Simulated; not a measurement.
# K2NaCrF6: a trial structure relaxed

Where does K2NaCrF6 go from the start given, structure reported for this formula (Fm-3m, No. 225)?

Program: an electronic-structure code. Level of theory: DFT PBE, scalar-relativistic, plane waves, PAW. These are calculated values, not measurements.

### Step 1. The structure to begin with

The structure is cubic, space group Fm-3m (No. 225). The conventional cell has a = 8.275 Å, b = 8.275 Å, c = 8.275 Å, α = 90.00°, β = 90.00°, γ = 90.00°. K (site symmetry -43m) has 12 F at 2.93 Å in its first shell of neighbours. Na (site symmetry m-3m) has 6 F at 2.24 Å in its first shell of neighbours. Cr (site symmetry m-3m) is surrounded by 6 F at 1.90 Å. F (site symmetry 4mm) is surrounded by 1 Cr at 1.90 Å and 1 Na at 2.24 Å.

Structure file:

```
CELL_PARAMETERS angstrom
0.00000 4.13750 4.13750
4.13750 0.00000 4.13750
4.13750 4.13750 0.00000
ATOMIC_POSITIONS crystal
K 0.25000 0.25000 0.25000
K 0.75000 0.75000 0.75000
Na 0.50000 0.50000 0.50000
Cr 0.00000 0.00000 0.00000
F 0.77070 0.22930 0.22930
F 0.22930 0.77070 0.22930
F 0.22930 0.77070 0.77070
F 0.77070 0.22930 0.77070
F 0.22930 0.22930 0.77070
F 0.77070 0.77070 0.22930
```

### Step 2. A first look at the start

Contents of input.yaml:

```yaml
crystal:
  lattice:
    - [0.0, 4.1375, 4.1375]
    - [4.1375, 0.0, 4.1375]
    - [4.1375, 4.1375, 0.0]
  atoms:
    - { symbol: K, position: [0.25, 0.25, 0.25] }
    - { symbol: K, position: [0.75, 0.75, 0.75] }
    - { symbol: Na, position: [0.5, 0.5, 0.5] }
    - { symbol: Cr, position: [0.0, 0.0, 0.0], spin: 3.0 }
    - { symbol: F, position: [0.7707, 0.2293, 0.2293] }
    - { symbol: F, position: [0.2293, 0.7707, 0.2293] }
    - { symbol: F, position: [0.2293, 0.7707, 0.7707] }
    - { symbol: F, position: [0.7707, 0.2293, 0.7707] }
    - { symbol: F, position: [0.2293, 0.2293, 0.7707] }
    - { symbol: F, position: [0.7707, 0.7707, 0.2293] }
basis:
  ecutwfc: 420
kpoints:
  mp_grid: { grid: [4, 4, 4] }
hamiltonian:
  xc: pbe
scf:
  occupations: { method: gaussian, width: 0.1 }
  lower_state_search: "off"
output:
  forces: true
  stress: true
  eigenvalues: true
  populations: true
magnetization:
  spin_polarized: true
```

The run is started by

```console
dft run input.yaml --threads 1 --pin off --max-ram 2560MiB --backend cpu --events-out ev --progress --plain --runs-dir out
```

The program printed, cut to the lines that bear on the results:

```text
Warning: RAYON_NUM_THREADS=1 ignored (pool sized by the plan → 1); use --threads N
[...]
Pseudopotentials: kind: paw
Pseudopotential: K, paw, valence charge 9, recommended cutoff 420 eV (normal), K.paw
Pseudopotential: Na, paw, valence charge 9, recommended cutoff 420 eV (normal), Na.paw
Pseudopotential: Cr, paw, valence charge 14, recommended cutoff 420 eV (normal), Cr.paw
Pseudopotential: F, paw, valence charge 7, recommended cutoff 420 eV (normal), F.paw
Functional definition: PBE
[...]
Crystal: 10 atoms, lattice volume = 141.659 Å³
Basis set: ecut = 420 eV, 2733 PW (Γ), exchange–correlation on 80×80×80 points (8 copies of the dense FFT grid, shifted against one another)
Bands: 53, of which v1, the nominal top of the filled ones, is band 42 counted from 1 (41 counted from 0)
Symmetry: 48 space group operations
Space group: Fm-3m (ITA 225), of the structure as read, at distance tolerance 5.2e-5 Å
Magnetic group: BNS 225.116 (UNI 1618), of the structure as read, at distance tolerance 5.2e-5 Å
k-points: 8 of 64
[...]
Starting moments: Σ|m| = 3 μB on 1 of 10 sites
[...]
SCF iter   1: F=—  HF=-12810.055020 eV  |F-HF|=—  |Δ(HF+E_count)|=         —  Δρ=9.33e-2 (↑9.33e-2 ↓7.94e-2)  dr2=3.36e1  dr2_m=5.21e-1  M=3.000 μB ∫|m|=3.281 μB  β_m=0.30  ethr=3.10e-3  ⟨swp⟩=7.7  Hψ=3482  notcnv=0  defer=6
[...]
SCF converged after 11 iterations
Magnetization: 3.0000 μB (43.0000 up, 40.0000 down)
Absolute magnetization: 3.1418 μB (∫|ρ↑−ρ↓|, with the PAW one-centre terms)
Spin contamination: 0.0104 ħ² per cell (⟨S²⟩ above its minimum at these occupations)
[...]
Free energy (F): -12801.576556 eV
[...]
E sigma→0 (E₀):  -12801.576556 eV
Fermi energy:    6.674373 eV
[...]
--- Forces (eV/Å), atoms counted from 1 ---
  atom   1  K      0.00000000     0.00000000     0.00000000
  atom   2  K      0.00000000    -0.00000000    -0.00000000
  atom   3  Na     0.00000000    -0.00000000     0.00000000
  atom   4  Cr    -0.00000000     0.00000000     0.00000000
  atom   5  F      0.45134445     0.00000000    -0.00000000
  atom   6  F     -0.00000000     0.45134445     0.00000000
  atom   7  F     -0.45134445    -0.00000000     0.00000000
  atom   8  F      0.00000000    -0.45134445    -0.00000000
[...]
--- Stress (GPa, compression-positive) ---
        3.484752      -0.000000       0.000000
       -0.000000       3.484752       0.000000
        0.000000      -0.000000       3.484752
  P = ⅓ Tr σ = 3.4848 GPa (34.848 kbar)
--- Band table (eV; the first three rows and the last of 16) ---
[...]
--- Löwdin populations: 10 sites ---
  site symbol       q [e]    m [muB]
     0      K      8.1574     0.0124
     1      K      8.1574     0.0124
     2     Na      8.2045    -0.0002
     3     Cr     12.5264     2.7111
     4      F      7.6071     0.0309
     5      F      7.6071     0.0309
     6      F      7.6071     0.0309
     7      F      7.6071     0.0309
     8      F      7.6071     0.0309
     9      F      7.6071     0.0309
  spilling = 0.003757 (of n_electrons = 83.000000)
```

Wall time 8 s (1 thread of Intel Xeon Platinum 8124M at 3.00GHz (Skylake/Cascade Lake), shared host); peak memory 0.51 GiB.

Site by site:

```
atom  moment in the atom's sphere (μB)  Löwdin electrons
  K1                              0.00              8.16
  K2                              0.00              8.16
 Na3                              0.00              8.20
 Cr4                              2.33             12.53
  F5                              0.02              7.61
  F6                              0.02              7.61
  F7                              0.02              7.61
  F8                              0.02              7.61
  F9                              0.02              7.61
 F10                              0.02              7.61
```

The Löwdin counts miss 0.31 of the 83 electrons, which the atomic orbitals do not span, so they are no charges.

Read-out: pressure 3.5 GPa, largest force 0.45 eV/Å, gap on this mesh 2.49 eV. Stress or forces are large, so a loose relaxation on a coarse mesh comes first.

### Step 3. A loose first relaxation

input.yaml, as its differences from that of step 2:

```diff
@@ -9,3 +9,3 @@
     - { symbol: Na, position: [0.5, 0.5, 0.5] }
-    - { symbol: Cr, position: [0.0, 0.0, 0.0], spin: 3.0 }
+    - { symbol: Cr, position: [0.0, 0.0, 0.0], spin: 2.56 }
     - { symbol: F, position: [0.7707, 0.2293, 0.2293] }
@@ -32 +32,6 @@
   spin_polarized: true
+relax:
+  adjacent_minimum: "off"
+  f_tol: 0.04
+  max_steps: 70
+  cell: { stress_tol: 0.4 }
```

The run is started by

```console
dft run input.yaml --threads 1 --pin off --max-ram 2560MiB --backend cpu --events-out ev --progress --plain --runs-dir out
```

The program printed:

```text
Warning: RAYON_NUM_THREADS=1 ignored (pool sized by the plan → 1); use --threads N
Engine: dft, x86_64-unknown-linux-gnu
[... 6 set-up lines as earlier in the session ...]
  parameter kappa = 0.804
  parameter beta = 0.06672455060314922
  exchange = pbe_x(kappa = kappa, mu = beta*pi^2/3)
  correlation = pbe_c(beta = beta)
Crystal: 10 atoms, lattice volume = 141.659 Å³
Basis set: ecut = 420 eV, 2733 PW (Γ), exchange–correlation on 80×80×80 points (8 copies of the dense FFT grid, shifted against one another)
Bands: 53, of which v1, the nominal top of the filled ones, is band 42 counted from 1 (41 counted from 0)
[... 2 set-up lines as earlier in the session ...]
Magnetic group: BNS 225.116 (UNI 1618), of the structure as read, at distance tolerance 5.2e-5 Å
k-points: 8 of 64
Non-local potential: K, projectors of the file, l = 0: 3, l = 1: 2, l = 2: 2
Non-local potential: Na, projectors of the file, l = 0: 3, l = 1: 2, l = 2: 1
Non-local potential: Cr, projectors of the file, l = 0: 3, l = 1: 2, l = 2: 3, l = 3: 1
Non-local potential: F, projectors of the file, l = 0: 2, l = 1: 2, l = 2: 1
PAW form: soft (Blöchl's): semilocal exchange-correlation on the pseudo side does not see the compensation charge
PAW one-centre angular grid: K, 110 points (default); XC on 64 Gauss nodes
PAW one-centre angular grid: Na, 110 points (default); XC on 64 Gauss nodes
PAW one-centre angular grid: Cr, 590 points (default); XC on 64 Gauss nodes
PAW one-centre angular grid: F, 110 points (default); XC on 64 Gauss nodes
Initial density: superposition of atomic densities (chi_scale 0.1, normalization cell, long waves kept (reshape's long-wave potential 0.01 eV rms))
Starting moments: Σ|m| = 2.56 μB on 1 of 10 sites
Initial wavefunctions: pseudopotential atomic-orbital guess
Functional: x = pbe(κ = 0.804, μ = 0.2195149727645171), c = pbe(β = 0.06672455060314922)
SCF iter   1: F=—  HF=-12809.941136 eV  |F-HF|=—  |Δ(HF+E_count)|=         —  Δρ=8.93e-2 (↑8.93e-2 ↓8.33e-2)  dr2=3.42e1  dr2_m=3.15e-1  M=3.000 μB ∫|m|=3.232 μB  β_m=1.00  ethr=3.10e-3  ⟨swp⟩=7.8  Hψ=3484  notcnv=0  defer=6
preconditioner: auto → Resta (q_TF=auto, 2.496 Å⁻¹)  ε∞=4.3  [insulator: Δε(μ)=1.365 eV  Ē_g=13.665 eV  σ=0.100 eV  W_gap=1.00  n_scr=26 (ndim 8)  ℏωp=24.8 eV  f_vac=0.000  D(μ)=0.00/eV (n_scr^D=0)  ε∞_Penn≈4.3]
spin=Collinear: Resta preconditioning applied to the charge; magnetization (m = ρ↑ − ρ↓) channel mixes plain (no charge-response kernel on spin).
SCF iter   2: F=—  HF=-12803.249414 eV  |F-HF|=—  |Δ(HF+E_count)|=    6.69e0  Δρ=2.82e-2 (↑2.82e-2 ↓2.68e-2)  dr2=5.15e0  dr2_m=6.35e-2  M=3.000 μB ∫|m|=3.135 μB  β_m=1.00  ethr=3.10e-3  ⟨swp⟩=3.2  Hψ=1831  notcnv=0  defer=88
SCF iter   3: F=—  HF=-12802.275068 eV  |F-HF|=—  |Δ(HF+E_count)|=   9.74e-1  Δρ=1.68e-2 (↑1.68e-2 ↓1.66e-2)  dr2=2.31e0  dr2_m=2.15e-3  M=3.000 μB ∫|m|=3.141 μB  β_m=1.00  ethr=3.10e-3  ⟨swp⟩=2.9  Hψ=1523  notcnv=0  defer=88
SCF iter   4: F=—  HF=-12801.560542 eV  |F-HF|=—  |Δ(HF+E_count)|=   7.15e-1  Δρ=7.91e-3 (↑7.91e-3 ↓7.02e-3)  dr2=2.46e-1  dr2_m=1.76e-3  M=3.000 μB ∫|m|=3.151 μB  β_m=1.00  ethr=2.79e-3  ⟨swp⟩=3.4  Hψ=1666  notcnv=0  defer=86
SCF iter   5: F=—  HF=-12801.523219 eV  |F-HF|=—  |Δ(HF+E_count)|=   3.73e-2  Δρ=3.72e-3 (↑3.72e-3 ↓3.52e-3)  dr2=4.52e-2  dr2_m=2.95e-4  M=3.000 μB ∫|m|=3.142 μB  β_m=0.30  ethr=2.97e-4  ⟨swp⟩=2.4  Hψ=1630  notcnv=0  defer=83
SCF iter   6: F=—  HF=-12801.548599 eV  |F-HF|=—  |Δ(HF+E_count)|=   2.54e-2  Δρ=1.89e-3 (↑1.89e-3 ↓1.81e-3)  dr2=9.31e-3  dr2_m=1.86e-4  M=3.000 μB ∫|m|=3.141 μB  β_m=0.30  ethr=5.45e-5  ⟨swp⟩=2.0  Hψ=1540  notcnv=0  defer=83
Mixer restart at iter 6: flushing history
spin-set hold released at iteration 6 (site moments contracting): the magnetisation degrees of freedom join the quasi-Newton model from the next iteration; the mixer history was flushed
SCF iter   7: F=—  HF=-12801.561328 eV  |F-HF|=—  |Δ(HF+E_count)|=   1.27e-2  Δρ=1.23e-3 (↑1.20e-3 ↓1.23e-3)  dr2=4.38e-3  dr2_m=6.36e-5  M=3.000 μB ∫|m|=3.139 μB  β_m=0.63  ethr=1.12e-5  ⟨swp⟩=1.6  Hψ=810  notcnv=0  defer=83
SCF iter   8: F=—  HF=-12801.576207 eV  |F-HF|=—  |Δ(HF+E_count)|=   1.49e-2  Δρ=3.27e-4 (↑3.27e-4 ↓2.56e-4)  dr2=2.98e-4  dr2_m=1.66e-5  M=3.000 μB ∫|m|=3.134 μB  β_m=0.62  ethr=5.28e-6  ⟨swp⟩=2.0  Hψ=1469  notcnv=0  defer=83
SCF iter   9: F=—  HF=-12801.576469 eV  |F-HF|=—  |Δ(HF+E_count)|=   2.62e-4  Δρ=1.40e-4 (↑1.16e-4 ↓1.40e-4)  dr2=7.72e-5  dr2_m=2.13e-6  M=3.000 μB ∫|m|=3.134 μB  β_m=0.70  ethr=3.58e-7  ⟨swp⟩=2.1  Hψ=1390  notcnv=0  defer=81
SCF iter  10: F=—  HF=-12801.576542 eV  |F-HF|=—  |Δ(HF+E_count)|=   7.34e-5  Δρ=1.01e-4 (↑1.01e-4 ↓6.92e-5)  dr2=3.17e-5  dr2_m=6.54e-7  M=3.000 μB ∫|m|=3.133 μB  β_m=0.67  ethr=9.30e-8  ⟨swp⟩=2.0  Hψ=1423  notcnv=0  defer=81
SCF iter  11: F=—  HF=-12801.576555 eV  |F-HF|=—  |Δ(HF+E_count)|=   1.27e-5  Δρ=1.14e-5 (↑1.14e-5 ↓9.82e-6)  dr2=4.49e-7  dr2_m=1.13e-8  M=3.000 μB ∫|m|=3.133 μB  β_m=0.80  ethr=3.81e-8  ⟨swp⟩=2.0  Hψ=1175  notcnv=0  defer=81
SCF iter  12: F=-12801.576556 eV  HF=-12801.576556 eV  |F-HF|=5.78e-8  |Δ(HF+E_count)|=   9.07e-7  Δρ=3.05e-6 (↑3.02e-6 ↓3.05e-6)  dr2=3.42e-8  dr2_m=1.93e-9  M=3.000 μB ∫|m|=3.133 μB  ethr=1.20e-10  ⟨swp⟩=11.5  Hψ=3889  notcnv=0
SCF 1 converged in 12 iterations: F = -12801.576556 eV  dr2 = 3.42e-8
relax step   1: F+E_penalty+E_count = -12801.57655592 eV  Δ(F+E_penalty+E_count) = +0.000e0 eV  max|allowed force component| = 4.513e-1 eV/Å  Δτ_max = 0.0000 Å  P = +3.485 GPa  Ω = 141.659 Å³  (12 SCF iters, dr2 threshold 1.00e-7 eV, accepted)
[... 15 lines left out ...]
relax step   2: F+E_penalty+E_count = -12801.62298097 eV  Δ(F+E_penalty+E_count) = -4.643e-2 eV  max|allowed force component| = 1.789e-1 eV/Å  Δτ_max = 0.0022 Å  P = +1.297 GPa  Ω = 145.254 Å³  energy of the carried Pulay correction = -1.096e-2 eV  (6 SCF iters, dr2 threshold 1.00e-6 eV, accepted)
[... 11 lines left out ...]
relax step   3: F+E_penalty+E_count = -12801.62681953 eV  Δ(F+E_penalty+E_count) = -3.839e-3 eV  max|allowed force component| = 1.286e-2 eV/Å  Δτ_max = 0.0022 Å  P = +0.059 GPa  Ω = 147.382 Å³  energy of the carried Pulay correction = -1.732e-2 eV  (5 SCF iters, dr2 threshold 1.00e-6 eV, accepted)
[... 11 lines left out ...]
relax step   4: F+E_penalty+E_count = -12801.64949617 eV  Δ(F+E_penalty+E_count) = -2.268e-2 eV  max|allowed force component| = 1.332e-2 eV/Å  Δτ_max = 0.0000 Å  P = +0.387 GPa  Ω = 147.382 Å³  stress off target by 3.87e-1 GPa  SCF on the basis re-selected at this cell (its energy is not comparable with the rows above)  (6 SCF iters)
basis re-selected at this cell: Δ(F+E_penalty+E_count) = -2.268e-2 eV, ΔP = +0.328 GPa vs the last step (what re-selecting the basis moved, of the pressure what is left beyond the Pulay correction that the steps carried, after the strain that the cell walked since its last selection, with what the two solves' SCF thresholds leave and, on support functions, any second-order correction that the steps lacked; it is no measure of the basis error at this ecutwfc). This SCF's stress stands 3.87e-1 GPa from its target on what of the cell is left free (relax.cell.stress_tol is 4.00e-1 GPa) and its largest allowed force component is 1.33e-2 eV/Å (relax.f_tol is 4.00e-2 eV/Å): within both
SCF converged after 6 iterations
Magnetization: 3.0000 μB (43.0000 up, 40.0000 down)
Absolute magnetization: 3.1543 μB (∫|ρ↑−ρ↓|, with the PAW one-centre terms)
Spin contamination: 0.0118 ħ² per cell (⟨S²⟩ above its minimum at these occupations)
Per-site moments (μB) at R_I (Å): [(0.000500002997278552, 1.2248579750826836), (0.0005000029972782059, 1.2248579750826827), (-0.0009186964544270319, 0.9344398882577847), (2.3670652853143177, 0.794960851115913), (0.017826499310030816, 0.794960851115913), (0.01782649931003063, 0.7949608511159132), (0.017826499310030716, 0.794960851115913), (0.01782649931003085, 0.794960851115913), (0.01782649931003069, 0.7949608511159133), (0.0178264993100306, 0.794960851115913)]
Free energy (F): -12801.649496 eV
Harris-Foulkes:  -12801.649496 eV  (|F-HF|=6.18e-11)
Internal energy: -12801.649496 eV  (E = F + TS)
E sigma→0 (E₀):  -12801.649496 eV
Fermi energy:    6.000382 eV
--- Per-component energies (eV) ---
  E_band       = -923.333192
  E_kinetic    = 2208.975817
  E_local      = -8251.263347  (includes V_loc(G=0)·N_el)
  E_nonlocal   = 661.293629
  E_hartree    = 3180.873487
  E_xc         = -929.056264
  E_vxc        = -1173.025955  (∫ρ·V_xc dr)
  E_paw        = -4224.770837  (= ΣΔE_a)
  E_vpaw       = -731.075854  (= ΣTr[D̂ρ^β])
  E_aug_tail   = 0.012867  (compensation charges beyond the density's cutoff)
  E_ewald      = -5447.714848
  E_smearing   = -0.000000  (= −TS)
  E_closure    = -0.000000  (closes the sum)
  Σ components = -12801.649496   (vs F -12801.649496, Δ=0.00e0)
--- Forces (eV/Å), atoms counted from 1 ---
  atom   1  K     -0.00000000     0.00000000     0.00000000
  atom   2  K      0.00000000    -0.00000000    -0.00000000
  atom   3  Na     0.00000000    -0.00000000     0.00000000
  atom   4  Cr    -0.00000000     0.00000000     0.00000000
  atom   5  F      0.01331580     0.00000000     0.00000000
  atom   6  F      0.00000000     0.01331580     0.00000000
  atom   7  F     -0.01331580    -0.00000000    -0.00000000
  atom   8  F     -0.00000000    -0.01331580    -0.00000000
  atom   9  F     -0.00000000     0.00000000     0.01331580
  atom  10  F      0.00000000    -0.00000000    -0.01331580
  max |Σ_I F_I| component: 1.73e-18 eV/Å
--- Stress (GPa, compression-positive) ---
        0.387420      -0.000000      -0.000000
       -0.000000       0.387420      -0.000000
       -0.000000       0.000000       0.387420
  P = ⅓ Tr σ = 0.3874 GPa (3.874 kbar)
--- Band table (eV; the first three rows and the last of 16) ---
  k-point 0 ↑: bands = ["-67.8963", "-45.1953", "-39.2487", "-39.2487", "-39.2487", "-24.2090", "-24.1822", "-18.2018", "-17.8997", "-17.8997", "-17.8997", "-17.7458", "-17.7458", "-16.9544", "-16.9544", "-16.9544", "-7.7843", "-7.7843", "-7.7843", "-7.6750", "-7.6750", "-7.6750", "-1.2984", "-0.4951", "-0.4951", "-0.3378", "-0.3378", "-0.3378", "-0.1271", "-0.1271", "-0.1271", "1.1544", "1.1544", "1.1544", "1.3675", "1.3675", "1.3675", "1.7035", "1.7035", "1.7035", "4.6789", "4.6789", "4.6789", "7.5390", "7.5390", "8.7629", "11.7162", "11.7162", "12.1447", "12.1447", "12.1447", "13.8768", "13.8768"]
[... 3 lines left out ...]
--- Relaxed structure (3 steps of the walk, 3 accepted, 1 SCFs on fresh bases) ---
  F+E_penalty+E_count = -12801.64949617 eV   max|allowed force component| = 1.332e-2 eV/Å   (the final SCF, on the basis selected at the relaxed cell)
  cell:  # Å, volume = 147.3822 Å³
    - [3.244318911570236e-35, 4.192486640905934, 4.192486640905934]
    - [4.192486640905934, 2.4760323472352006e-34, 4.192486640905934]
    - [4.192486640905934, 4.192486640905934, -3.059213599437704e-34]
  atoms:
    - { symbol: K, position: [0.25, 0.25, 0.25] }
    - { symbol: K, position: [0.7500000000000001, 0.7500000000000001, 0.7500000000000001] }
    - { symbol: Na, position: [0.5, 0.5, 0.5] }
    - { symbol: Cr, position: [3.144513853734383e-20, -1.0481712845781429e-20, -1.048171284578127e-20] }
    - { symbol: F, position: [0.770162914523846, 0.22983708547615406, 0.229837085476154] }
    - { symbol: F, position: [0.22983708547615406, 0.770162914523846, 0.229837085476154] }
    - { symbol: F, position: [0.229837085476154, 0.770162914523846, 0.770162914523846] }
    - { symbol: F, position: [0.770162914523846, 0.229837085476154, 0.770162914523846] }
    - { symbol: F, position: [0.22983708547615406, 0.22983708547615406, 0.770162914523846] }
    - { symbol: F, position: [0.770162914523846, 0.770162914523846, 0.229837085476154] }
--- Löwdin populations: 10 sites ---
  site symbol       q [e]    m [muB]
     0      K      8.1572     0.0115
     1      K      8.1572     0.0115
     2     Na      8.2029    -0.0002
     3     Cr     12.5085     2.7326
     4      F      7.6102     0.0275
     5      F      7.6102     0.0275
     6      F      7.6102     0.0275
     7      F      7.6102     0.0275
     8      F      7.6102     0.0275
     9      F      7.6102     0.0275
  spilling = 0.003771 (of n_electrons = 83.000000)
```

Run time: 24 s. Hardware: 1 thread of Intel Xeon Platinum 8124M at 3.00GHz (Skylake/Cascade Lake), shared host; peak memory 0.54 GiB.

The steps of the relaxation:

| step | energy from step 1 (eV/cell) | largest force component (eV/Å) | pressure (GPa) | volume (Å³) |
| --- | --- | --- | --- | --- |
| 1 | 0.0000 | 0.4513 | 3.48 | 141.66 |
| 2 | -0.0464 | 0.1789 | 1.30 | 145.25 |
| 3 | -0.0503 | 0.0129 | 0.06 | 147.38 |
| 4 | -0.0729 | 0.0133 | 0.39 | 147.38 |

Step 1 is the start. Step 4 repeats the geometry before it on a plane-wave basis chosen anew for that cell, so its energy need not be comparable with the rows above.

Lengths and angles in the start's conventional setting:

|  | before | after | change |
| --- | --- | --- | --- |
| a (Å) | 8.275 | 8.385 | +1.3 % |
| b (Å) | 8.275 | 8.385 | +1.3 % |
| c (Å) | 8.275 | 8.385 | +1.3 % |
| volume (Å³/atom) | 14.17 | 14.74 | +4.0 % |
| shortest distance (Å) | 1.897 | 1.927 | +1.6 % |
| space group (0.01 Å) | Fm-3m | Fm-3m | same |

The run keeps the 48 symmetry operations of the start, so it could not have lowered the symmetry.

Per atom:

| atom | moment in the atom's sphere (μB) | Löwdin electrons |
| --- | --- | --- |
| K1 | 0.00 | 8.16 |
| K2 | 0.00 | 8.16 |
| Na3 | 0.00 | 8.20 |
| Cr4 | 2.37 | 12.51 |
| F5 | 0.02 | 7.61 |
| F6 | 0.02 | 7.61 |
| F7 | 0.02 | 7.61 |
| F8 | 0.02 | 7.61 |
| F9 | 0.02 | 7.61 |
| F10 | 0.02 | 7.61 |

The Löwdin counts miss 0.31 of the 83 electrons, which the atomic orbitals do not span, so they are no charges.

(Continued in part 2 of 2.)
